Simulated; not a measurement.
# HgPd: relaxation and properties

This session takes HgPd and sets out to relax cell and atoms, see whether it has a gap, which orbitals make up the states near it and how charge is shared and compare with the cell as listed.

Program: an electronic-structure code. Level of theory: DFT PBE, scalar-relativistic, plane waves, PAW. These are calculated values, not measurements.

### 1 The starting structure

Symmetry: P4/mmm, No. 123, tetragonal system. The conventional cell has a = 3.026 Å, b = 3.026 Å, c = 3.702 Å, α = 90.00°, β = 90.00°, γ = 90.00°. Around Hg (site symmetry 4/mmm) lie 8 Pd at 2.83 Å and 4 Hg at 3.03 Å. Around Pd (site symmetry 4/mmm) lie 8 Hg at 2.83 Å and 4 Pd at 3.03 Å.

Coordinates:

```xyz
2
Lattice="3.0260 0.0000 0.0000 0.0000 3.0260 0.0000 0.0000 0.0000 3.7020" Properties=species:S:1:pos:R:3 pbc="T T T"
Hg    0.0000    0.0000    0.0000
Pd    1.5130    1.5130    1.8510
```

The structure comes from the Crystallography Open Database.

### 2 A first look at the start

input.yaml reads:

```yaml
crystal:
  lattice:
    - [3.026, 0.0, 0.0]
    - [0.0, 3.026, 0.0]
    - [0.0, 0.0, 3.702]
  atoms:
    - { symbol: Hg, position: [0.0, 0.0, 0.0] }
    - { symbol: Pd, position: [0.5, 0.5, 0.5] }
basis:
  ecutwfc: 420
kpoints:
  mp_grid: { grid: [6, 6, 6] }
hamiltonian:
  xc: pbe
scf:
  occupations: { method: gaussian, width: 0.1 }
output:
  forces: true
  stress: true
  eigenvalues: true
```

Launch:

```bash
$ dft run input.yaml --threads 1 --pin off --max-ram 2560MiB --backend cpu --events-out ev --progress --plain --runs-dir out
```

Output (excerpt; [...] marks lines left out):

```text
[...]
SCF converged after 6 iterations
Free energy (F): -20786.583287 eV
[...]
E sigma→0 (E₀):  -20786.580541 eV
Entropy (-TS):   -0.005493 eV (-2.746 meV/atom)
Fermi energy:    19.763754 eV
[...]
--- Forces (eV/Å), atoms counted from 1 ---
  atom   1  Hg    -0.00000000    -0.00000000     0.00000000
  atom   2  Pd     0.00000000     0.00000000     0.00000000
[...]
--- Stress (GPa, compression-positive) ---
        8.316434       0.000000       0.000000
        0.000000       8.316434       0.000000
        0.000000       0.000000       8.999937
  P = ⅓ Tr σ = 8.5443 GPa (85.443 kbar)
--- Band table (eV; the first three rows and the last of 40) ---
  k-point 0: bands = ["-95.4325", "-64.4693", "-43.8728", "-43.8728", "-43.8657", "-30.2472", "-30.1822", "-30.1822", "10.0451", "11.1764", "11.4747", "12.7656", "12.7656", "13.2552", "16.3785", "17.0055", "18.2306", "18.2306", "18.3570", "22.4306", "27.8956", "27.8956", "28.2365"]
[...]
```

Run time: 1.5 s. Hardware: 1 thread of Arm Neoverse V2, shared host; peak memory 0.3 GiB.

From the probe: pressure 8.5 GPa, largest force 0.00 eV/Å, gap on this mesh none (metal). With stress or forces this large, a rough relaxation on a coarse mesh goes ahead of the careful one.

### 3 A loose first relaxation

input.yaml, as its differences from that of step 2:

```diff
@@ -20 +20,6 @@
   eigenvalues: true
+relax:
+  adjacent_minimum: "off"
+  f_tol: 0.05
+  max_steps: 80
+  cell: { stress_tol: 0.5 }
```

Launch:

```bash
$ dft run input.yaml --threads 1 --pin off --max-ram 2560MiB --backend cpu --events-out ev --progress --plain --runs-dir out
```

Output:

```text
Warning: RAYON_NUM_THREADS=1 ignored (pool sized by the plan → 1); use --threads N
Engine: dft, aarch64-unknown-linux-gnu
Pseudopotentials: kind: paw
Pseudopotential: Hg, paw, valence charge 20, recommended cutoff 420 eV (normal), Hg.paw
Pseudopotential: Pd, paw, valence charge 18, recommended cutoff 420 eV (normal), Pd.paw
Functional definition: PBE
  parameter kappa = 0.804
  parameter beta = 0.06672455060314922
  exchange = pbe_x(kappa = kappa, mu = beta*pi^2/3)
  correlation = pbe_c(beta = beta)
Crystal: 2 atoms, lattice volume = 33.898 Å³
Basis set: ecut = 420 eV, 629 PW (Γ), exchange–correlation on 48×48×50 points (8 copies of the dense FFT grid, shifted against one another)
Bands: 23, of which v1, the nominal top of the filled ones, is band 19 counted from 1 (18 counted from 0)
Symmetry: 16 space group operations
Space group: P4/mmm (ITA 123), of the structure as read, at distance tolerance 3.2e-5 Å
k-points: 40 of 216
Non-local potential: Hg, projectors of the file, l = 0: 3, l = 1: 2, l = 2: 2, l = 3: 1
Non-local potential: Pd, projectors of the file, l = 0: 2, l = 1: 2, l = 2: 2, l = 3: 1
PAW form: soft (Blöchl's): semilocal exchange-correlation on the pseudo side does not see the compensation charge
PAW one-centre angular grid: Hg, 590 points (default); XC on 64 Gauss nodes
PAW one-centre angular grid: Pd, 590 points (default); XC on 64 Gauss nodes
Initial density: superposition of atomic densities (neutral atoms: chi_scale 0, normalization atom), corrected by the library's trained network
Initial wavefunctions: pseudopotential atomic-orbital guess
Functional: x = pbe(κ = 0.804, μ = 0.2195149727645171), c = pbe(β = 0.06672455060314922)
SCF iter   1: F=—  HF=-20786.583104 eV  |F-HF|=—  |Δ(HF+E_count)|=         —  Δρ=4.88e-3  dr2=4.86e-3  ethr=1.77e-3  ⟨swp⟩=5.0  Hψ=3639  notcnv=0
preconditioner: auto → Kerker (q_TF=auto, 2.781 Å⁻¹)  [metal: Δε(μ)=0.062 eV  Ē_g=11.407 eV  σ=0.100 eV  W_gap=0.32  n_scr=14 (ndim 8)  ℏωp=29.9 eV  f_vac=0.000  D(μ)=1.08/eV (n_scr^D=6)]
SCF iter   2: F=—  HF=-20786.583470 eV  |F-HF|=—  |Δ(HF+E_count)|=   3.66e-4  Δρ=2.33e-3  dr2=8.05e-4  ethr=1.28e-5  ⟨swp⟩=2.0  Hψ=1468  notcnv=0
SCF iter   3: F=—  HF=-20786.583327 eV  |F-HF|=—  |Δ(HF+E_count)|=   1.44e-4  Δρ=6.35e-4  dr2=1.26e-4  ethr=2.12e-6  ⟨swp⟩=2.2  Hψ=1507  notcnv=0
SCF iter   4: F=—  HF=-20786.583301 eV  |F-HF|=—  |Δ(HF+E_count)|=   2.58e-5  Δρ=1.77e-4  dr2=1.22e-5  ethr=3.32e-7  ⟨swp⟩=2.2  Hψ=1198  notcnv=0
SCF iter   5: F=—  HF=-20786.583288 eV  |F-HF|=—  |Δ(HF+E_count)|=   1.33e-5  Δρ=4.61e-5  dr2=1.32e-6  ethr=3.21e-8  ⟨swp⟩=2.1  Hψ=1166  notcnv=0
SCF iter   6: F=-20786.583287 eV  HF=-20786.583287 eV  |F-HF|=1.16e-8  |Δ(HF+E_count)|=   2.99e-7  Δρ=1.27e-5  dr2=5.46e-8  ethr=2.63e-10  ⟨swp⟩=3.5  Hψ=3454  notcnv=0
SCF 1 converged in 6 iterations: F = -20786.583287 eV  dr2 = 5.46e-8
relax step   1: F+E_penalty+E_count = -20786.58328729 eV  Δ(F+E_penalty+E_count) = +0.000e0 eV  max|allowed force component| = 2.840e-29 eV/Å  Δτ_max = 0.0000 Å  P = +8.544 GPa  Ω = 33.898 Å³  (6 SCF iters, dr2 threshold 1.00e-7 eV, accepted)
Crystal: 2 atoms, lattice volume = 39.064 Å³
Basis set: ecut = 420 eV, 773 PW (Γ), exchange–correlation on 48×48×50 points (8 copies of the dense FFT grid, shifted against one another)
Initial density: handed on by an earlier stage of this run
Initial wavefunctions: those handed on with the density
iter 1 solved again at ethr=3.53e-4 eV; its pass at ethr=3.10e-3 eV (dr2=1.34e-1 eV) is discarded
SCF iter   1: F=—  HF=-20786.589991 eV  |F-HF|=—  |Δ(HF+E_count)|=         —  Δρ=1.50e-2  dr2=1.36e-1  ethr=3.53e-4  ⟨swp⟩=1.0  Hψ=4671  notcnv=0
preconditioner: auto → none  [insulator: Δε(μ)=0.120 eV  Ē_g=10.310 eV  σ=0.100 eV  W_gap=0.55  n_scr=14 (ndim 8)  ℏωp=27.9 eV  f_vac=0.000  D(μ)=1.09/eV (n_scr^D=6)  ε∞_Penn≈8.3]
SCF iter   2: F=—  HF=-20786.565910 eV  |F-HF|=—  |Δ(HF+E_count)|=   2.41e-2  Δρ=4.84e-3  dr2=1.22e-2  ethr=3.53e-4  ⟨swp⟩=2.0  Hψ=1149  notcnv=0
SCF iter   3: F=—  HF=-20786.563849 eV  |F-HF|=—  |Δ(HF+E_count)|=   2.06e-3  Δρ=1.21e-3  dr2=6.65e-4  ethr=3.22e-5  ⟨swp⟩=1.4  Hψ=997  notcnv=0
SCF iter   4: F=—  HF=-20786.563835 eV  |F-HF|=—  |Δ(HF+E_count)|=   1.46e-5  Δρ=2.01e-4  dr2=5.82e-6  ethr=1.75e-6  ⟨swp⟩=1.9  Hψ=1453  notcnv=0
SCF iter   5: F=—  HF=-20786.563881 eV  |F-HF|=—  |Δ(HF+E_count)|=   4.65e-5  Δρ=5.36e-5  dr2=6.37e-7  ethr=1.53e-8  ⟨swp⟩=2.1  Hψ=1495  notcnv=0
SCF iter   6: F=-20786.563881 eV  HF=-20786.563881 eV  |F-HF|=1.16e-8  |Δ(HF+E_count)|=   2.18e-7  Δρ=7.91e-6  dr2=2.03e-8  ethr=5.26e-10  ⟨swp⟩=5.3  Hψ=3648  notcnv=0
SCF 2 converged in 6 iterations: F = -20786.563881 eV  dr2 = 2.03e-8
relax step   2: F+E_penalty+E_count = -20786.56388130 eV  Δ(F+E_penalty+E_count) = +1.941e-2 eV  max|allowed force component| = 1.160e-28 eV/Å  Δτ_max = 0.0000 Å  P = -7.204 GPa  Ω = 39.064 Å³  energy of the carried Pulay correction = -2.002e-3 eV  (6 SCF iters, dr2 threshold 2.00e-7 eV, rejected (line search))
Crystal: 2 atoms, lattice volume = 36.150 Å³
Basis set: ecut = 420 eV, 717 PW (Γ), exchange–correlation on 48×48×50 points (8 copies of the dense FFT grid, shifted against one another)
iter 1 solved again at ethr=8.98e-5 eV; its pass at ethr=3.10e-3 eV (dr2=3.41e-2 eV) is discarded
SCF iter   1: F=—  HF=-20786.644709 eV  |F-HF|=—  |Δ(HF+E_count)|=         —  Δρ=8.12e-3  dr2=3.43e-2  ethr=8.98e-5  ⟨swp⟩=1.0  Hψ=4679  notcnv=0
preconditioner: auto → Kerker (q_TF=auto, 2.751 Å⁻¹)  [metal: Δε(μ)=0.051 eV  Ē_g=10.871 eV  σ=0.100 eV  W_gap=0.27  n_scr=14 (ndim 8)  ℏωp=29.0 eV  f_vac=0.000  D(μ)=1.09/eV (n_scr^D=6)]
SCF iter   2: F=—  HF=-20786.638291 eV  |F-HF|=—  |Δ(HF+E_count)|=   6.42e-3  Δρ=3.09e-3  dr2=2.08e-3  ethr=8.98e-5  ⟨swp⟩=2.0  Hψ=1103  notcnv=0
SCF iter   3: F=—  HF=-20786.638038 eV  |F-HF|=—  |Δ(HF+E_count)|=   2.53e-4  Δρ=1.58e-3  dr2=6.35e-4  ethr=5.47e-6  ⟨swp⟩=1.0  Hψ=920  notcnv=0
SCF iter   4: F=—  HF=-20786.637985 eV  |F-HF|=—  |Δ(HF+E_count)|=   5.32e-5  Δρ=2.17e-4  dr2=1.10e-5  ethr=1.67e-6  ⟨swp⟩=2.2  Hψ=1647  notcnv=0
SCF iter   5: F=—  HF=-20786.638012 eV  |F-HF|=—  |Δ(HF+E_count)|=   2.66e-5  Δρ=4.98e-5  dr2=1.02e-6  ethr=2.90e-8  ⟨swp⟩=2.0  Hψ=1129  notcnv=0
SCF iter   6: F=—  HF=-20786.638012 eV  |F-HF|=—  |Δ(HF+E_count)|=   5.83e-7  Δρ=1.24e-5  dr2=7.61e-8  ethr=2.68e-9  ⟨swp⟩=2.2  Hψ=1220  notcnv=0
SCF iter   7: F=—  HF=-20786.638012 eV  |F-HF|=—  |Δ(HF+E_count)|=  4.69e-10  Δρ=4.52e-6  dr2=9.08e-9  ethr=2.00e-10  ⟨swp⟩=2.3  Hψ=1308  notcnv=0
SCF iter   8: F=-20786.638012 eV  HF=-20786.638012 eV  |F-HF|=1.56e-10  |Δ(HF+E_count)|=   1.13e-9  Δρ=1.17e-6  dr2=5.83e-10  ethr=5.26e-12  ⟨swp⟩=4.0  Hψ=3046  notcnv=0
SCF 3 converged in 8 iterations: F = -20786.638012 eV  dr2 = 5.83e-10
relax step   3: F+E_penalty+E_count = -20786.63801214 eV  Δ(F+E_penalty+E_count) = -5.472e-2 eV  max|allowed force component| = 2.958e-30 eV/Å  Δτ_max = 0.0000 Å  P = -0.121 GPa  Ω = 36.150 Å³  energy of the carried Pulay correction = -9.099e-4 eV  (8 SCF iters, accepted)
Basis set: ecut = 420 eV, 717 PW (Γ), exchange–correlation on 48×48×54 points (8 copies of the dense FFT grid, shifted against one another)
Initial wavefunctions: pseudopotential atomic-orbital guess (no wavefunctions were taken with the density)
iter 1 solved again at ethr=2.11e-8 eV; its pass at ethr=3.10e-3 eV (dr2=8.03e-6 eV) is discarded
SCF iter   1: F=—  HF=-20786.638414 eV  |F-HF|=—  |Δ(HF+E_count)|=         —  Δρ=4.88e-4  dr2=2.96e-6  ethr=2.11e-8  ⟨swp⟩=3.0  Hψ=6003  notcnv=0
preconditioner: auto → Kerker (q_TF=auto, 2.751 Å⁻¹)  [metal: Δε(μ)=0.051 eV  Ē_g=10.895 eV  σ=0.100 eV  W_gap=0.27  n_scr=14 (ndim 8)  ℏωp=29.0 eV  f_vac=0.000  D(μ)=1.03/eV (n_scr^D=6)]
SCF iter   2: F=—  HF=-20786.638627 eV  |F-HF|=—  |Δ(HF+E_count)|=   2.12e-4  Δρ=2.49e-4  dr2=7.53e-7  ethr=7.80e-9  ⟨swp⟩=1.2  Hψ=1087  notcnv=0
SCF iter   3: F=—  HF=-20786.638699 eV  |F-HF|=—  |Δ(HF+E_count)|=   7.23e-5  Δρ=1.46e-5  dr2=1.68e-8  ethr=1.98e-9  ⟨swp⟩=2.9  Hψ=1710  notcnv=0
SCF iter   4: F=-20786.638699 eV  HF=-20786.638699 eV  |F-HF|=1.42e-10  |Δ(HF+E_count)|=   1.73e-7  Δρ=2.82e-6  dr2=1.10e-9  ethr=5.26e-12  ⟨swp⟩=4.3  Hψ=3197  notcnv=0
SCF 4 converged in 4 iterations: F = -20786.638699 eV  dr2 = 1.10e-9
relax step   4: F+E_penalty+E_count = -20786.63869895 eV  Δ(F+E_penalty+E_count) = -6.868e-4 eV  max|allowed force component| = 3.155e-30 eV/Å  Δτ_max = 0.0000 Å  P = -0.145 GPa  Ω = 36.150 Å³  stress off target by 3.59e-1 GPa  SCF on the basis re-selected at this cell (its energy is not comparable with the rows above)  (4 SCF iters)
basis re-selected at this cell: Δ(F+E_penalty+E_count) = -6.868e-4 eV, ΔP = -0.025 GPa vs the last step (what re-selecting the basis moved, of the pressure what is left beyond the Pulay correction that the steps carried, after the strain that the cell walked since its last selection, with what the two solves' SCF thresholds leave and, on support functions, any second-order correction that the steps lacked; it is no measure of the basis error at this ecutwfc). The dense FFT grid was sized anew with the basis: this SCF ran on 24×24×27 points, the steps before it on 24×24×25, so part of this shift can come from that change (see relax.cell in the input reference). This SCF's stress stands 3.59e-1 GPa from its target on what of the cell is left free (relax.cell.stress_tol is 5.00e-1 GPa) and its largest allowed force component is 3.16e-30 eV/Å (relax.f_tol is 5.00e-2 eV/Å): within both
SCF converged after 4 iterations
Free energy (F): -20786.638699 eV
Harris-Foulkes:  -20786.638699 eV  (|F-HF|=1.42e-10)
Internal energy: -20786.633531 eV  (E = F + TS)
E sigma→0 (E₀):  -20786.636115 eV
Entropy (-TS):   -0.005168 eV (-2.584 meV/atom)
Fermi energy:    18.149341 eV
--- Per-component energies (eV) ---
  E_band       = -492.470819
  E_kinetic    = 1117.875397
  E_local      = -4107.622445  (includes V_loc(G=0)·N_el)
  E_nonlocal   = 290.345310
  E_hartree    = 1725.833043
  E_xc         = -389.225480
  E_vxc        = -474.159788  (∫ρ·V_xc dr)
  E_paw        = -13694.857565  (= ΣΔE_a)
  E_vpaw       = -770.575059  (= ΣTr[D̂ρ^β])
  E_aug_tail   = 0.001169  (compensation charges beyond the density's cutoff)
  E_ewald      = -5728.982961
  E_smearing   = -0.005168  (= −TS)
  E_closure    = -0.000000  (closes the sum)
  Σ components = -20786.638699   (vs F -20786.638699, Δ=0.00e0)
--- Forces (eV/Å), atoms counted from 1 ---
  atom   1  Hg    -0.00000000    -0.00000000     0.00000000
  atom   2  Pd     0.00000000     0.00000000     0.00000000
  max |Σ_I F_I| component: 3.16e-30 eV/Å
--- Stress (GPa, compression-positive) ---
       -0.358782       0.000000       0.000000
        0.000000      -0.358782       0.000000
        0.000000       0.000000       0.281119
  P = ⅓ Tr σ = -0.1455 GPa (-1.455 kbar)
--- Band table (eV; the first three rows and the last of 40) ---
  k-point 0: bands = ["-96.8600", "-65.8724", "-45.3007", "-45.3007", "-45.2881", "-31.6454", "-31.5897", "-31.5897", "9.0072", "9.9686", "10.2777", "11.3815", "11.3815", "11.7953", "15.0520", "15.5829", "16.7176", "16.7176", "16.8624", "20.8076", "25.9412", "26.1343", "26.1343"]
  k-point 1: bands = ["-96.8600", "-65.8723", "-45.3006", "-45.3006", "-45.2884", "-31.6468", "-31.5898", "-31.5898", "9.2714", "10.0115", "10.4722", "11.4021", "11.4021", "11.8127", "14.9638", "15.4470", "16.5183", "16.5183", "16.8272", "19.0106", "26.8188", "26.8188", "28.3310"]
  k-point 2: bands = ["-96.8600", "-65.8723", "-45.3005", "-45.3005", "-45.2891", "-31.6497", "-31.5898", "-31.5898", "9.7775", "10.1012", "11.2267", "11.4460", "11.4460", "11.8480", "14.6604", "14.7847", "16.1514", "16.1514", "16.7564", "16.9459", "28.6001", "28.6001", "31.8318"]
  k-point 39: bands = ["-96.8584", "-65.8651", "-45.3310", "-45.3310", "-45.2844", "-31.6451", "-31.6451", "-31.6399", "10.2470", "10.6572", "10.6572", "11.8819", "12.4483", "14.2044", "14.4603", "14.4603", "16.5945", "17.3679", "19.5210", "23.3820", "23.3820", "24.3706", "24.3706"]
--- Relaxed structure (3 steps of the walk, 2 accepted, 1 SCFs on fresh bases) ---
  F+E_penalty+E_count = -20786.63869895 eV   max|allowed force component| = 3.155e-30 eV/Å   (the final SCF, on the basis selected at the relaxed cell)
  cell:  # Å, volume = 36.1495 Å³
    - [3.0878510048814762, -7.202965147417755e-34, 0.0]
    - [-7.202965147417755e-34, 3.0878510048814762, 0.0]
    - [0.0, 0.0, 3.7913170781200636]
  atoms:
    - { symbol: Hg, position: [-1.608611746708759e-86, -4.972348873273391e-37, 0.0] }
    - { symbol: Pd, position: [0.5, 0.5, 0.5] }
```

Wall time 6.9 s (1 thread of Arm Neoverse V2, shared host); peak memory 0.31 GiB.

Relaxation path:

```csv
step,E - E(step 1) (eV/cell),largest force component (eV/Å),pressure (GPa),volume (Å³)
1,0.0000,0.0000,8.54,33.90
2,0.0194,0.0000,-7.20,39.06
3,-0.0547,0.0000,-0.12,36.15
4,-0.0554,0.0000,-0.15,36.15
```

Step 1 is the start. Step 4 repeats the geometry before it on a plane-wave basis chosen anew for that cell, so its energy need not be comparable with the rows above. Step 2 was tried and not accepted.

|  | before | after | change |
| --- | --- | --- | --- |
| a (Å) | 3.026 | 3.088 | +2.0 % |
| b (Å) | 3.026 | 3.088 | +2.0 % |
| c (Å) | 3.702 | 3.791 | +2.4 % |
| volume (Å³/atom) | 16.95 | 18.07 | +6.6 % |
| shortest distance (Å) | 2.829 | 2.892 | +2.2 % |
| space group (0.01 Å) | P4/mmm | P4/mmm | same |

The run keeps the 16 symmetry operations of the start, so it could not have lowered the symmetry.

(Continued in part 2 of 3.)
